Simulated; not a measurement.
**CH5FNOSTa: a spread of methods and bases**

How do the results and run time of CH5FNOSTa respond when the settings are drawn wide?

Computed with an electronic-structure code, Gaussian basis. Level: the settings change from run to run.

## 1. The molecule

The structure was relaxed beforehand with PBE0-D4 in a triple-zeta def2 set. Ta takes a core potential in def2 sets; no spin-orbit term is included.

SMILES `C[O][Ta]([NH2])([F])=[S]`, 11 atoms, charge 0, spin multiplicity 1.

Atoms are counted from 1 here; the program's logs count them from 0.

Bond lengths: C1–O2 1.403 Å, C1–H7 1.093 Å, C1–H8 1.093 Å, C1–H9 1.092 Å, O2–Ta3 1.866 Å, Ta3–N4 1.964 Å, Ta3–F5 1.884 Å, Ta3–S6 2.166 Å, N4–H10 1.009 Å, N4–H11 1.011 Å. Angles: O2–C1–H7 110.5°, O2–C1–H8 109.4°, O2–C1–H9 109.3°, H7–C1–H8 109.3°, H7–C1–H9 109.4°, H8–C1–H9 109.0°, C1–O2–Ta3 148.0°, O2–Ta3–N4 109.2°, O2–Ta3–F5 108.1°, O2–Ta3–S6 110.6°, N4–Ta3–F5 110.6°, N4–Ta3–S6 106.5°, F5–Ta3–S6 111.9°, Ta3–N4–H10 125.1°, Ta3–N4–H11 124.1°, H10–N4–H11 110.7°.

## 2. revPBE/def2-SVP

Set apart from the defaults: multiplicity 3, restricted open-shell orbitals, coordinates scaled by 1.05, a point charge of 0.50 e beside it, D3(BJ) with three-body dispersion, relativity set to scalar.

The input, in.yaml:

```yaml
crystal:
  periodic: [false, false, false]
  atoms:
    - {symbol: C, position_ang: [0.658572, -1.546208, -1.491978]}
    - {symbol: O, position_ang: [-0.217166, -0.665932, -0.698576]}
    - {symbol: Ta, position_ang: [-0.477615, 1.067096, 0.176402]}
    - {symbol: N, position_ang: [-0.552824, 0.789544, 2.218414]}
    - {symbol: F, position_ang: [-2.173826, 1.840693, -0.483855]}
    - {symbol: S, position_ang: [1.292019, 2.439530, -0.223053]}
    - {symbol: H, position_ang: [1.597498, -0.979615, -1.829533]}
    - {symbol: H, position_ang: [0.968681, -2.449407, -0.855829]}
    - {symbol: H, position_ang: [0.086036, -1.918472, -2.413626]}
    - {symbol: H, position_ang: [0.050805, 1.296894, 2.925301]}
    - {symbol: H, position_ang: [-1.163615, 0.066026, 2.697646]}
basis:
  gaussian: {orbitals: def2-SVP, point_charges: [{charge: 0.50, position_ang: [6.433, 0.765, 0.483]}]}
magnetization: {spin_polarized: false, initial_magnetization: 2}
hamiltonian: {xc: {name: revPBE}, dispersion: d3bjatm, pseudopotentials: {relativity: scalar}}
```

Started as:

```bash
dft run in.yaml --threads 2 --pin off --events-out ev --progress --plain --max-ram 22528MiB --backend cpu
```

Log:

```text
Functional definition: revPBE
  name "revPBE"
  cite "Zhang & Yang, Phys. Rev. Lett. 80, 890 (1998) doi:10.1103/PhysRevLett.80.890"
  cite "Perdew, Burke & Ernzerhof, Phys. Rev. Lett. 77, 3865 (1996) doi:10.1103/PhysRevLett.77.3865"
  parameter kappa = 1.245
  parameter beta = 0.06672455060314922
  exchange = pbe_x(kappa = kappa, mu = beta*pi^2/3)
  correlation = pbe_c(beta = beta)
1420 factors; their error is unknown
mean field evaluation 1: about -19766.0413 eV, gradient 8.4e1 eV
mean field evaluation 2: about -19585.6790 eV, gradient 2.6e2 eV
mean field evaluation 4: about -19774.5611 eV, gradient 4.9e1 eV
mean field evaluation 8: about -19780.3214 eV, gradient 1.2e1 eV
mean field evaluation 16: about -19781.0114 eV, gradient 3.4e0 eV
mean field evaluation 32: about -19781.0035 eV, gradient 1.3e-6 eV
mean field evaluation 64: about -19778.9985 eV, gradient 6.2e0 eV
mean field evaluation 96: about -19779.7779 eV, gradient 3.8e0 eV
mean field evaluation 128: about -19780.8737 eV, gradient 5.2e-1 eV
mean field evaluation 160: about -19762.4633 eV, gradient 6.1e1 eV
mean field -19781.00345128 eV, -726.9384687887 hartree, gradient 1.3e-6 eV, S^2 2.000000; 10 other end points of the search recorded, 0 dependent functions left out
reference -19781.00352843 eV, -726.9384716241 hartree; 33, 31 occupied and 98, 100 virtual orbitals, 1420 factors
Total energy: -19781.53293037 eV, -726.9579267866 hartree
Relativity: scalar
```

It took 28 s on 2 threads of AMD EPYC 7R13, shared host.

## 3. r2SCAN/def2-TZVPD

Options: a point charge of 1.00 e beside it.

The input, in.yaml:

```yaml
crystal:
  periodic: [false, false, false]
  atoms:
    - {symbol: C, position_ang: [0.627211, -1.472579, -1.420931]}
    - {symbol: O, position_ang: [-0.206824, -0.634221, -0.665310]}
    - {symbol: Ta, position_ang: [-0.454872, 1.016282, 0.168002]}
    - {symbol: N, position_ang: [-0.526499, 0.751947, 2.112775]}
    - {symbol: F, position_ang: [-2.070311, 1.753041, -0.460814]}
    - {symbol: S, position_ang: [1.230495, 2.323362, -0.212431]}
    - {symbol: H, position_ang: [1.521427, -0.932967, -1.742412]}
    - {symbol: H, position_ang: [0.922553, -2.332769, -0.815075]}
    - {symbol: H, position_ang: [0.081939, -1.827116, -2.298692]}
    - {symbol: H, position_ang: [0.048386, 1.235137, 2.786001]}
    - {symbol: H, position_ang: [-1.108204, 0.062882, 2.569187]}
basis:
  gaussian: {orbitals: def2-TZVPD, point_charges: [{charge: 1.00, position_ang: [6.436, 0.662, 0.412]}]}
hamiltonian: {xc: {name: r2SCAN}}
output: {forces: true}
```

Started as:

```bash
dft run in.yaml --threads 2 --pin off --events-out ev --progress --plain --max-ram 22528MiB --backend cuda --devices 0, --max-vram 18GiB
```

Log, shortened:

```text
Functional definition: r2SCAN
  name "r2SCAN"
  cite "Furness, Kaplan, Ning, Perdew & Sun, J. Phys. Chem. Lett. 11, 8208 (2020) doi:10.1021/acs.jpclett.0c02405"
  cite "Furness, Kaplan, Ning, Perdew & Sun, J. Phys. Chem. Lett. 11, 9248 (2020) doi:10.1021/acs.jpclett.0c03077"
  parent r2scan
[...]
1648 factors; their error is unknown
[...]
mean field -19766.25615367 eV, -726.3965155978 hartree, gradient 1.2e-5 eV, S^2 0.000000; 0 other end points of the search recorded, 0 dependent functions left out
[...]
reference -19766.25618168 eV, -726.3965166272 hartree; 32, 32 occupied and 256, 256 virtual orbitals, 1648 factors
Total energy: -19766.25618168 eV, -726.3965166272 hartree
Atom 0 at     0.627211    -1.472579    -1.420931 Å, force     0.083585    -0.227009    -0.152372 eV/Å
Atom 1 at    -0.206824    -0.634221    -0.665310 Å, force    -0.057195     0.004214     0.078877 eV/Å
Atom 2 at    -0.454872     1.016282     0.168002 Å, force    -0.662869    -0.105115     0.072115 eV/Å
Atom 3 at    -0.526499     0.751947     2.112775 Å, force     0.089184    -0.047852    -0.045830 eV/Å
Atom 4 at    -2.070311     1.753041    -0.460814 Å, force     0.090330    -0.013219     0.016709 eV/Å
Atom 5 at     1.230495     2.323362    -0.212431 Å, force     0.619483     0.306329    -0.097256 eV/Å
Atom 6 at     1.521427    -0.932967    -1.742412 Å, force     0.015326     0.049519    -0.039161 eV/Å
Atom 7 at     0.922553    -2.332769    -0.815075 Å, force    -0.021816    -0.031566     0.009921 eV/Å
Atom 8 at     0.081939    -1.827116    -2.298692 Å, force     0.018617     0.000062     0.006067 eV/Å
Atom 9 at     0.048386     1.235137     2.786001 Å, force    -0.016653     0.053188     0.093377 eV/Å
Atom 10 at    -1.108204     0.062882     2.569187 Å, force    -0.076390    -0.049159     0.073572 eV/Å
Dipole moment:    -0.393605    -0.829778     0.317474 e Å
```

Run time: 3.6 s. Hardware: 1 × H100 (card shared with other runs) with 2 threads of AMD EPYC 7R13, shared host; peak host memory 0.89 GiB.

Largest force 0.698 eV/Å, dipole 4.67 D.

## 4. CCSD(T)/def2-TZVP

Set apart from the defaults: atoms shaken by 0.15 Å.

The input, in.yaml:

```yaml
crystal:
  periodic: [false, false, false]
  atoms:
    - {symbol: C, position_ang: [0.565898, -1.544271, -1.307089]}
    - {symbol: O, position_ang: [-0.387462, -0.599724, -0.857777]}
    - {symbol: Ta, position_ang: [-0.600642, 1.036579, 0.296460]}
    - {symbol: N, position_ang: [-0.408421, 0.642961, 2.288290]}
    - {symbol: F, position_ang: [-2.200046, 1.990980, -0.442168]}
    - {symbol: S, position_ang: [0.950687, 2.279254, -0.327205]}
    - {symbol: H, position_ang: [1.398285, -0.823133, -2.020644]}
    - {symbol: H, position_ang: [0.698378, -2.444609, -0.622359]}
    - {symbol: H, position_ang: [-0.023209, -1.597106, -2.617108]}
    - {symbol: H, position_ang: [0.064943, 1.126039, 2.840105]}
    - {symbol: H, position_ang: [-1.086720, -0.031939, 2.418788]}
basis:
  gaussian: {orbitals: def2-TZVP}
hamiltonian: {xc: {name: HF}}
correlation: {method: ccsd_t}
```

The command is unchanged.

Log, shortened:

```text
Functional definition: HF
  name "HF"
  cite "Fock, Z. Phys. 61, 126 (1930) doi:10.1007/BF01340294"
  parent pbe
[...]
1656 factors; integrals over basis functions are off by at most 1.2e-3 eV
[...]
mean field -19690.70077041 eV, -723.6199064762 hartree, gradient 8.8e-6 eV, S^2 0.000000; 0 other end points of the search recorded, 0 dependent functions left out
9 core orbitals not correlated: weight in the atoms' cores, before any rotation towards them, 1.000 or more for the frozen orbitals, at most 0.000 for the correlated occupied ones
reference -19690.70077041 eV, -723.6199064762 hartree; 23, 23 occupied and 199, 199 virtual orbitals, 1656 factors
second order -38.53178081 eV of doubles, -0.00000000 eV of singles
cycle   1  -37.00757057 eV  change     1.5e0 eV  update   2.3e-1
[...]
cycle  12  -38.55976052 eV  change    4.0e-5 eV  update   1.8e-5
perturbative correction -1.85702855 eV, -0.0682445405 hartree
Total energy: -19731.11755949 eV, -725.1051960793 hartree
```

Wall time 8.1 s (1 × H100 (card shared with other runs) with 2 threads of AMD EPYC 7R13, shared host); peak host memory 0.88 GiB.

T1 0.019.

## 5. HSE06/def2-TZVP

Set apart from the defaults: charge +1, multiplicity 2, atoms shaken by 0.15 Å.

The input, in.yaml:

```yaml
crystal:
  periodic: [false, false, false]
  atoms:
    - {symbol: C, position_ang: [0.559479, -1.610784, -1.440142]}
    - {symbol: O, position_ang: [-0.097290, -0.315980, -0.691064]}
    - {symbol: Ta, position_ang: [-0.543139, 0.855829, 0.303265]}
    - {symbol: N, position_ang: [-0.580967, 0.839890, 2.135796]}
    - {symbol: F, position_ang: [-2.346832, 1.981308, -0.677702]}
    - {symbol: S, position_ang: [1.167263, 2.309832, -0.148114]}
    - {symbol: H, position_ang: [1.300489, -0.872559, -1.733411]}
    - {symbol: H, position_ang: [1.140279, -2.330728, -0.834746]}
    - {symbol: H, position_ang: [-0.000592, -2.073439, -2.329362]}
    - {symbol: H, position_ang: [0.355766, 1.430603, 2.852138]}
    - {symbol: H, position_ang: [-1.023884, -0.005561, 2.625379]}
basis:
  gaussian: {orbitals: def2-TZVP}
total_charge: 1
magnetization: {spin_polarized: true, initial_magnetization: 1}
hamiltonian: {xc: {name: HSE06}}
output: {forces: true}
```

Started as:

```bash
dft run in.yaml --threads 2 --pin off --events-out ev --progress --plain --max-ram 22528MiB --backend cpu
```

Log:

```text
Functional definition: HSE06
  name "HSE06"
  cite "Heyd, Scuseria & Ernzerhof, J. Chem. Phys. 118, 8207 (2003) doi:10.1063/1.1564060"
  cite "Krukau, Vydrov, Izmaylov & Scuseria, J. Chem. Phys. 125, 224106 (2006) doi:10.1063/1.2404663"
  cite "Heyd & Scuseria, J. Chem. Phys. 120, 7274 (2004) doi:10.1063/1.1668634"
  cite "Ernzerhof & Perdew, J. Chem. Phys. 109, 3313 (1998) doi:10.1063/1.476928"
  cite "Perdew, Burke & Ernzerhof, Phys. Rev. Lett. 77, 3865 (1996) doi:10.1103/PhysRevLett.77.3865"
  parent pbe
  parameter a = 0.25
  parameter omega = 0.11/bohr
  # The whole range is PBE's own exchange, as in plane waves. The composition of these papers is wPBEh.
  exchange = pbe_x - a*pbe_x_sr(omega) + a*exact_x_sr(omega)
  correlation = pbe_c
1541 factors; their error is unknown
112 factors; integrals over basis functions are off by at most 3.2e-7 eV
mean field evaluation 1: about -19718.4787 eV, gradient 8.2e1 eV
mean field evaluation 2: about -19427.1814 eV, gradient 2.1e2 eV
mean field evaluation 4: about -19740.6117 eV, gradient 1.4e1 eV
mean field evaluation 8: about -19741.8917 eV, gradient 2.9e-1 eV
mean field evaluation 16: about -19741.9315 eV, gradient 4.2e-2 eV
mean field evaluation 32: about -19741.9318 eV, gradient 1.4e-5 eV
mean field -19741.93180583 eV, -725.5026123022 hartree, gradient 1.4e-5 eV, S^2 0.757270; 2 other end points of the search recorded, 0 dependent functions left out
the calculation of the forces begins
reference -19741.93185148 eV, -725.5026139798 hartree; 32, 31 occupied and 199, 200 virtual orbitals, 1541 factors
Total energy: -19741.93185148 eV, -725.5026139798 hartree
Atom 0 at     0.559479    -1.610784    -1.440142 Å, force     1.039910     1.892050    -1.084184 eV/Å
Atom 1 at    -0.097290    -0.315980    -0.691064 Å, force     3.578270   -13.545019    -7.830952 eV/Å
Atom 2 at    -0.543139     0.855829     0.303265 Å, force    -7.695163    14.528300     1.427564 eV/Å
Atom 3 at    -0.580967     0.839890     2.135796 Å, force     2.960372    -0.439349     6.926221 eV/Å
Atom 4 at    -2.346832     1.981308    -0.677702 Å, force     3.468751    -2.470053     2.115254 eV/Å
Atom 5 at     1.167263     2.309832    -0.148114 Å, force     0.380739     0.195025    -0.128587 eV/Å
Atom 6 at     1.300489    -0.872559    -1.733411 Å, force     0.588523    -0.885028    -1.299870 eV/Å
Atom 7 at     1.140279    -2.330728    -0.834746 Å, force    -1.300968     0.407243     0.718883 eV/Å
Atom 8 at    -0.000592    -2.073439    -2.329362 Å, force     0.066499     1.213588     1.798635 eV/Å
Atom 9 at     0.355766     1.430603     2.852138 Å, force    -4.114106    -2.652538    -2.602801 eV/Å
Atom 10 at    -1.023884    -0.005561     2.625379 Å, force     1.027171     1.755780    -0.040164 eV/Å
Dipole moment:     1.117032    -1.393896     0.446566 e Å
```

Wall time 22 s (2 threads of AMD EPYC 7R13, shared host); peak memory 1 GiB.

Largest force 16.502 eV/Å, ⟨S²⟩ 0.757.

(Part 1 of 2 ends here.)
